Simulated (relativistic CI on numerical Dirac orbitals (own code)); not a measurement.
# Au XL (Au³⁹⁺): levels and lines

The task is the spectrum of Au³⁹⁺: levels, purity of their labels, lifetimes and lines; further runs change one setting each.

The numbers are computed with relativistic CI on numerical Dirac orbitals (own code) version 4 (Dirac-Coulomb-Breit CI, KLI orbitals optimised for each configuration, model QED (radiative potential, 1s self-energy scaled to tabulated hydrogen-like ionisation energies)), except any that are marked as measured or tabulated.

**1. Starting point**

- ion: Au³⁹⁺ (Au XL)
- nuclear charge: 79
- electrons: 40
- isotope: A = 197
- first configuration typed: [Kr] 4d4

The outer shells:

first configuration typed
```
[Kr] core
4d [↑ ][↑ ][↑ ][↑ ][  ]
```

**2. CI with the chosen configurations**

Input settings:

```ini
atom Au  Z=79  charge=39  electrons=40
nucleus A=197  rms_radius_fm=5.4371
hamiltonian dirac-coulomb  breit=on  qed=on  c_scale=1
orbitals kli  potential=per-configuration
slater_scale 1
correlation none
mixing on
configurations
  [Kr] 4d4
  [Kr] 4d3 4f
  [Ar] 3d10 4s2 4p5 4d5
  [Ar] 3d10 4s 4p6 4d5
  [Ar] 3d10 4s2 4p5 4d4 4f
  [Ar] 3d10 4s 4p6 4d4 4f
  [Kr] 4d3 5s
  [Kr] 4d2 4f 5s
  [Kr] 4d3 5p
  [Kr] 4d3 5d
  [Ar] 3d10 4s2 4p5 4d4 5s
  [Ar] 3d10 4p6 4d5 4f
  [Kr] 4d3 5f
  [Kr] 4d2 5s 5p
  [Ar] 3d10 4s 4p6 4d3 4f 5s
  [Kr] 4d3 6s
  [Kr] 4d3 6p
  [Ar] 3d10 4p6 4d5 5p
  [Ar] 3d10 4p6 4d6
  [Ar] 3d10 4p5 4d7
  [Ar] 3d10 4p5 4d6 4f
  [Kr] 4d2 5s2
  [Kr] 4d 4f 5s2
  [Ar] 3d10 4s2 4p5 4d2 4f 5s2
  [Ar] 3d10 4s 4p6 4d2 4f 5s2
end
```

Started as:

```console
python run_levels.py task.json out
```

task.json lists these runs, among others, and the program works through them in turn.

Main fields of the result record, rounded:

```text
status: converged
levels [i, E_cm, J2, conf, term, w_term, jj, w_jj, g, tau_s, breit_cm, qed_cm]:
  - [0, 0, 0, "4s2 4p6 4d4", "3P", 0.5824, "4d3/2^4", 0.9725, "-", "-", 0, 0]
  - [1, 171658.76, 2, "4s2 4p6 4d4", "5D", 0.5996, "4d3/2^3 4d5/2", 0.9739, 1.496, 7.692e-06, -4288, 509.3]
  - [2, 217483.89, 8, "4s2 4p6 4d4", "3F", 0.2807, "4d3/2^3 4d5/2", 0.9737, 1.071, "-", -5719, 506.1]
  - [3, 224195.68, 4, "4s2 4p6 4d4", "5D", 0.3984, "4d3/2^3 4d5/2", 0.9016, 1.232, 0.0003699, -5181, 542.3]
  - [4, 236472.48, 6, "4s2 4p6 4d4", "3F", 0.2864, "4d3/2^3 4d5/2", 0.9274, 1.138, 0.0116, -5214, 527]
  - [5, 378551.09, 0, "4s2 4p6 4d4", "5D", 0.6428, "4d3/2^2 4d5/2^2", 0.9648, "-", 2.78e-06, -8222, 1001]
  - [6, 382762.5, 4, "4s2 4p6 4d4", "5D", 0.4719, "4d3/2^2 4d5/2^2", 0.9184, 1.246, 4.142e-06, -8342, 973.7]
  - [7, 388646.11, 8, "4s2 4p6 4d4", "3H", 0.3944, "4d3/2^2 4d5/2^2", 0.9671, 1.151, 7.455e-06, -9750, 1017]
  - [8, 394030.82, 6, "4s2 4p6 4d4", "5D", 0.4769, "4d3/2^2 4d5/2^2", 0.916, 1.164, 7.479e-06, -9110, 1007]
  - [9, 410070.84, 10, "4s2 4p6 4d4", "3H", 0.668, "4d3/2^2 4d5/2^2", 0.9886, 1.083, 1.437e-05, -1.039e+04, 1008]
  - [10, 422072.31, 12, "4s2 4p6 4d4", "1I", 0.5164, "4d3/2^2 4d5/2^2", 0.9838, 1.075, 0.03567, -1.136e+04, 1012]
  - [11, 427019.1, 2, "4s2 4p6 4d4", "3P", 0.4195, "4d3/2^2 4d5/2^2", 0.9482, 1.091, 6.793e-06, -8884, 1013]
  - [12, 440337.3, 6, "4s2 4p6 4d4", "3F", 0.4412, "4d3/2^2 4d5/2^2", 0.9597, 1.082, 1.029e-05, -9434, 989.7]
  - [13, 441993.66, 8, "4s2 4p6 4d4", "3G", 0.5486, "4d3/2^2 4d5/2^2", 0.9718, 1.032, 3.43e-05, -1.025e+04, 1009]
  - [14, 448690.77, 4, "4s2 4p6 4d4", "3F", 0.3232, "4d3/2^2 4d5/2^2", 0.961, 1.081, 2.36e-05, -9491, 1008]
  - [15, 498909.13, 4, "4s2 4p6 4d4", "3F", 0.4808, "4d3/2^2 4d5/2^2", 0.9531, 0.9957, 4.756e-06, -8785, 1014]
  - [16, 511222.36, 8, "4s2 4p6 4d4", "3F", 0.646, "4d3/2^2 4d5/2^2", 0.9342, 1.198, 1.644e-05, -9742, 1031]
  - [17, 557197.02, 4, "4s2 4p6 4d4", "1D", 0.384, "4d3/2^2 4d5/2^2", 0.9164, 1.133, 5.987e-05, -9067, 1038]
  - [18, 599514.7, 8, "4s2 4p6 4d4", "5D", 0.3392, "4d3/2 4d5/2^3", 0.9234, 1.154, 3.185e-06, -1.34e+04, 1487]
  - [19, 603703.49, 6, "4s2 4p6 4d4", "3F", 0.4302, "4d3/2 4d5/2^3", 0.9568, 1.192, 2.816e-06, -1.3e+04, 1496]
  - [20, 612212.15, 0, "4s2 4p6 4d4", "3P", 0.6134, "4d3/2^2 4d5/2^2", 0.7207, "-", 8.836e-06, -9305, 1135]
  - [21, 623423.39, 2, "4s2 4p6 4d4", "3D", 0.519, "4d3/2 4d5/2^3", 0.9611, 0.9708, 2.191e-06, -1.255e+04, 1493]
  - [22, 624806.85, 10, "4s2 4p6 4d4", "3G", 0.6677, "4d3/2 4d5/2^3", 0.9885, 1.141, 5.761e-06, -1.463e+04, 1516]
  - [23, 627933.6, 12, "4s2 4p6 4d4", "3H", 0.5165, "4d3/2 4d5/2^3", 0.9838, 1.082, 6.694e-06, -1.531e+04, 1518]
  - [24, 658373.72, 4, "4s2 4p6 4d4", "3F", 0.4663, "4d3/2 4d5/2^3", 0.933, 1.06, 3.339e-06, -1.319e+04, 1500]
  - [25, 664179.15, 6, "4s2 4p6 4d4", "3D", 0.3487, "4d3/2 4d5/2^3", 0.9719, 1.086, 4.589e-06, -1.368e+04, 1499]
  - [26, 695297.31, 0, "4s2 4p6 4d4", "1S", 0.7692, "4d3/2 4d5/2^3", 0.6755, "-", 6.446e-06, -1.246e+04, 1417]
  - [27, 718245.92, 6, "4s2 4p6 4d4", "3F", 0.6535, "4d3/2 4d5/2^3", 0.9879, 1.061, 5.43e-06, -1.324e+04, 1509]
  - [28, 719181.81, 2, "4s2 4p6 4d4", "3P", 0.8969, "4d3/2 4d5/2^3", 0.9746, 1.425, 3.641e-06, -1.237e+04, 1499]
  - [29, 724360.51, 8, "4s2 4p6 4d4", "1G", 0.6706, "4d3/2 4d5/2^3", 0.9598, 1.047, 4.282e-06, -1.37e+04, 1503]
  - [30, 737145, 4, "4s2 4p6 4d4", "1D", 0.6173, "4d3/2 4d5/2^3", 0.8595, 1.123, 5.002e-06, -1.301e+04, 1491]
  - [31, 845044.9, 8, "4s2 4p6 4d4", "3F", 0.4734, "4d5/2^4", 0.964, 1.165, 2.063e-06, -1.762e+04, 2009]
  - [32, 885012.1, 4, "4s2 4p6 4d4", "1D", 0.3641, "4d5/2^4", 0.9127, 1.091, 1.986e-06, -1.673e+04, 1975]
  - [33, 985866.71, 0, "4s2 4p6 4d4", "1S", 0.4914, "4d5/2^4", 0.8945, "-", 1.495e-06, -1.562e+04, 1947]
  - [34, 1640693.3, 8, "4s2 4p5 4d5", "5D*", 0.3334, "4p3/2^3 4d5/2", 0.8638, 1.393, 2.084e-10, -1.004e+04, -1794]
  - [35, 1670875.6, 4, "4s2 4p5 4d5", "3P*", 0.2373, "4p3/2^3 4d5/2", 0.9283, 1.302, 1.758e-10, -9023, -1809]
  - [36, 1709795.5, 6, "4s2 4p5 4d5", "3D*", 0.2739, "4p3/2^3 4d5/2", 0.8772, 1.36, 2.048e-10, -9381, -1793]
  - [37, 1752458.9, 2, "4s2 4p5 4d5", "3D*", 0.3005, "4p3/2^3 4d5/2", 0.6601, 0.7671, 5.525e-12, -8566, -1336]
  - [38, 1800725.4, 8, "4s2 4p5 4d5", "7P*", 0.4092, "4p3/2^3 4d3/2^3 4d5/2^2", 0.7861, 1.38, 1.63e-10, -1.37e+04, -1324]
  - [39, 1831802.9, 6, "4s2 4p5 4d5", "5P*", 0.2068, "4p3/2^3 4d3/2^3 4d5/2^2", 0.8903, 1.34, 1.174e-10, -1.349e+04, -1308]
  - [40, 1839859.4, 10, "4s2 4p5 4d5", "5F*", 0.3536, "4p3/2^3 4d3/2^3 4d5/2^2", 0.9439, 1.269, 1.377e-10, -1.44e+04, -1325]
  - [41, 1842472.3, 4, "4s2 4p5 4d5", "5P*", 0.1994, "4p3/2^3 4d3/2^3 4d5/2^2", 0.8964, 1.209, 3.44e-11, -1.297e+04, -1234]
  - [42, 1846477.7, 12, "4s2 4p5 4d5", "5G*", 0.3886, "4p3/2^3 4d3/2^3 4d5/2^2", 0.9317, 1.208, 2.236e-10, -1.533e+04, -1322]
  - [43, 1851070.4, 2, "4s2 4p5 4d5", "5P*", 0.4171, "4p3/2^3 4d3/2^3 4d5/2^2", 0.9195, 1.709, 1.879e-10, -1.324e+04, -1294]
  - [44, 1853756.9, 6, "4s2 4p5 4d5", "5D*", 0.2974, "4p3/2^3 4d3/2^3 4d5/2^2", 0.8859, 1.291, 4.542e-11, -1.355e+04, -1233]
  - "... 355 more rows left out ..."
lines, the strongest and those to the lowest levels [upper, lower, type, S_au, A_per_s, branching]:
  - [1, 0, "M1", 2.858, 1.3e+05, 1]
  - [3, 1, "M1", 3.329, 2604, 0.9633]
  - [5, 1, "M1", 1.506, 3.597e+05, 1]
  - [6, 1, "M1", 3.907, 1.983e+05, 0.8212]
  - [7, 2, "M1", 7.962, 1.197e+05, 0.892]
  - [9, 2, "M1", 3.967, 6.948e+04, 0.9985]
  - [12, 2, "M1", 1.783, 7.605e+04, 0.7824]
  - [14, 1, "M1", 0.06734, 7724, 0.1823]
  - [20, 1, "M1", 0.02606, 6.01e+04, 0.5311]
  - [246, 2, "E1", 0.8703, 2.122e+12, 0.7533]
  - [256, 2, "E1", 1.558, 3.216e+12, 0.9704]
  - [323, 7, "E1", 0.8637, 2.165e+12, 0.6755]
  - [330, 9, "E1", 1.551, 2.694e+12, 0.7429]
  - [332, 10, "E1", 2.182, 3.268e+12, 0.999]
  - [336, 13, "E1", 1.176, 2.376e+12, 0.6902]
  - [346, 16, "E1", 0.9305, 1.795e+12, 0.6031]
  - [361, 22, "E1", 0.852, 1.308e+12, 0.6691]
  - [362, 23, "E1", 1.485, 1.998e+12, 0.9897]
  - [375, 29, "E1", 0.9443, 1.692e+12, 0.9002]
  - [380, 2, "E1", 0.6375, 3.73e+12, 0.6115]
  - [383, 7, "E1", 0.368, 1.907e+12, 0.4783]
  - [384, 9, "E1", 0.3875, 1.558e+12, 0.4299]
  - [386, 7, "E1", 0.345, 1.177e+12, 0.3376]
  - [386, 9, "E1", 0.4827, 1.607e+12, 0.461]
  - [389, 10, "E1", 1.059, 2.97e+12, 0.8088]
  - [391, 13, "E1", 0.5972, 2.446e+12, 0.7011]
  - [397, 22, "E1", 0.5422, 1.341e+12, 0.733]
  - [399, 23, "E1", 0.7412, 1.627e+12, 0.9966]
n_levels_all: 8791
total_energy [Ha]: -18074.750342
configurations [conf, odd, states, E_av_cm, breit_Ha, qed_Ha, corr_Ha]:
  - ["4s2 4p6 4d4", 0, 210, 566441, 21.34, 14.85, "-"]
  - ["4s2 4p6 4d3 4f", 1, 1680, 2.44753e+06, 21.31, 14.85, "-"]
  - ["4s2 4p5 4d5", 1, 1512, 2.54708e+06, 21.29, 14.85, "-"]
  - ["4s 4p6 4d5", 0, 504, 4.23378e+06, 21.31, 14.79, "-"]
  - ["4s2 4p5 4d4 4f", 0, 17640, 4.40683e+06, 21.26, 14.85, "-"]
  - ["4s 4p6 4d4 4f", 1, 5880, 6.09588e+06, 21.27, 14.79, "-"]
  - ["4s2 4p6 4d3 5s", 0, 240, 5.08104e+06, 21.34, 14.88, "-"]
  - ["4s2 4p6 4d2 4f 5s", 1, 1260, 6.95878e+06, 21.31, 14.88, "-"]
  - ["4s2 4p6 4d3 5p", 1, 720, 5.79554e+06, 21.34, 14.86, "-"]
  - ["4s2 4p6 4d3 5d", 0, 1200, 6.6802e+06, 21.32, 14.86, "-"]
  - ["4s2 4p5 4d4 5s", 1, 2520, 7.0467e+06, 21.29, 14.87, "-"]
  - ["4p6 4d5 4f", 1, 3528, 9.78385e+06, 21.24, 14.73, "-"]
  - ["4s2 4p6 4d3 5f", 1, 1680, 7.48713e+06, 21.31, 14.86, "-"]
  - ["4s2 4p6 4d2 5s 5p", 1, 540, 1.03636e+07, 21.34, 14.89, "-"]
  - "... 11 more rows left out ..."
radial 4s2 4p6 4d4 [Ha, bohr]: {"<r^-3>(4d)": 233.0, "<r^1>(4d)": 0.38615, "<r^2>(4d)": 0.17051, "<r^4>(4d)": 0.042501, "F2(4d,4d)": 1.1823, "F4(4d,4d)": 0.80545, "zeta(4d)": 0.38049}
radial 4s2 4p6 4d3 4f [Ha, bohr]: {"<r^-3>(4d)": 232.61, "<r^1>(4d)": 0.38646, "<r^2>(4d)": 0.17077, "<r^4>(4d)": 0.042633, "F2(4d,4d)": 1.1816, "F4(4d,4d)": 0.80493, "zeta(4d)": 0.38008, "<r^-3>(4f)": 54.394, "<r^1>(4f)": 0.36005, "<r^2>(4f)": 0.14673, "<r^4>(4f)": 0.033576, "<r^6>(4f)": 0.011048, "F2(4d,4f)": 1.1915, "F4(4d,4f)": 0.77504, "G1(4d,4f)": 1.1999, "G3(4d,4f)": 0.83644, "G5(4d,4f)": 0.61746, "zeta(4f)": 0.069953}
ionisation_energy [eV]: 1844.98
```

Wall time 8.2 s (1 thread of Intel Xeon 6975P-C (Granite Rapids), shared host).

Lowest levels:

```
                         level  energy (cm⁻¹)  LS purity (%)  jj purity (%)  radiative lifetime (s)
             4d4 [4d3/2^4] J=0            0.0             58             97                       -
       4d4 [4d3/2^3 4d5/2] J=1         171659             60             97                 7.7e-06
       4d4 [4d3/2^3 4d5/2] J=4         217484             28             97                       -
       4d4 [4d3/2^3 4d5/2] J=2         224196             40             90                 0.00037
       4d4 [4d3/2^3 4d5/2] J=3         236472             29             93                   0.012
     4d4 [4d3/2^2 4d5/2^2] J=0         378551             64             96                 2.8e-06
     4d4 [4d3/2^2 4d5/2^2] J=2         382763             47             92                 4.1e-06
     4d4 [4d3/2^2 4d5/2^2] J=4         388646             39             97                 7.5e-06
     4d4 [4d3/2^2 4d5/2^2] J=3         394031             48             92                 7.5e-06
     4d4 [4d3/2^2 4d5/2^2] J=5         410071             67             99                 1.4e-05
     4d4 [4d3/2^2 4d5/2^2] J=6         422072             52             98                   0.036
     4d4 [4d3/2^2 4d5/2^2] J=1         427019             42             95                 6.8e-06
4d4 [4d3/2^2 4d5/2^2] J=3 (ii)         440337             44             96                   1e-05
4d4 [4d3/2^2 4d5/2^2] J=4 (ii)         441994             55             97                 3.4e-05
```

Where the configurations lie:

```csv
configuration,levels among the lowest 60,parity,lowest (eV),highest (eV)
4d4,34,even,0.00,122.23
4p5 4d5,23,odd,203.42,239.11
4d3 4f,3,odd,236.82,240.48
```

Strongest E1 lines among the lowest 400 of 8791 levels, by gA:

```
                                            upper                            lower  wavelength (nm)   A (1/s)
                            4d3 4f 3I°7 + 1K° (v)        4d4 [4d3/2^2 4d5/2^2] J=6            4.484  3.27e+12
     4p5 4d5 [4p1/2 4p3/2^4 4d3/2^3 4d5/2^2] J=6°        4d4 [4d3/2^2 4d5/2^2] J=6            3.817  2.97e+12
           4d3 4f [4d3/2^2 4d5/2 4f5/2] J=5° (iv)          4d4 [4d3/2^3 4d5/2] J=4            4.469  3.22e+12
                                 4d3 4f 3I°6 (iv)        4d4 [4d3/2^2 4d5/2^2] J=5            4.477  2.69e+12
                                4d3 4f 1K°7 + 3I°          4d4 [4d3/2 4d5/2^3] J=6            4.647     2e+12
            4d3 4f [4d3/2 4d5/2^2 4f5/2] J=5° (v)   4d4 [4d3/2^2 4d5/2^2] J=4 (ii)            4.500  2.38e+12
               4p5 4d5 [4p1/2 4p3/2^4 4d5/2] J=3°          4d4 [4d3/2^3 4d5/2] J=4            3.671  3.73e+12
     4p5 4d5 [4p1/2 4p3/2^4 4d3/2^2 4d5/2^3] J=7°          4d4 [4d3/2 4d5/2^3] J=6            3.948  1.63e+12
4p5 4d5 [4p1/2 4p3/2^4 4d3/2^3 4d5/2^2] J=4° (ii)   4d4 [4d3/2^2 4d5/2^2] J=4 (ii)            3.802  2.45e+12
                          4d3 4f 1H°5 + 3G° (iii)  4d4 [4d3/2^2 4d5/2^2] J=4 (iii)            4.570   1.8e+12
```

(Continued in part 2 of 2.)
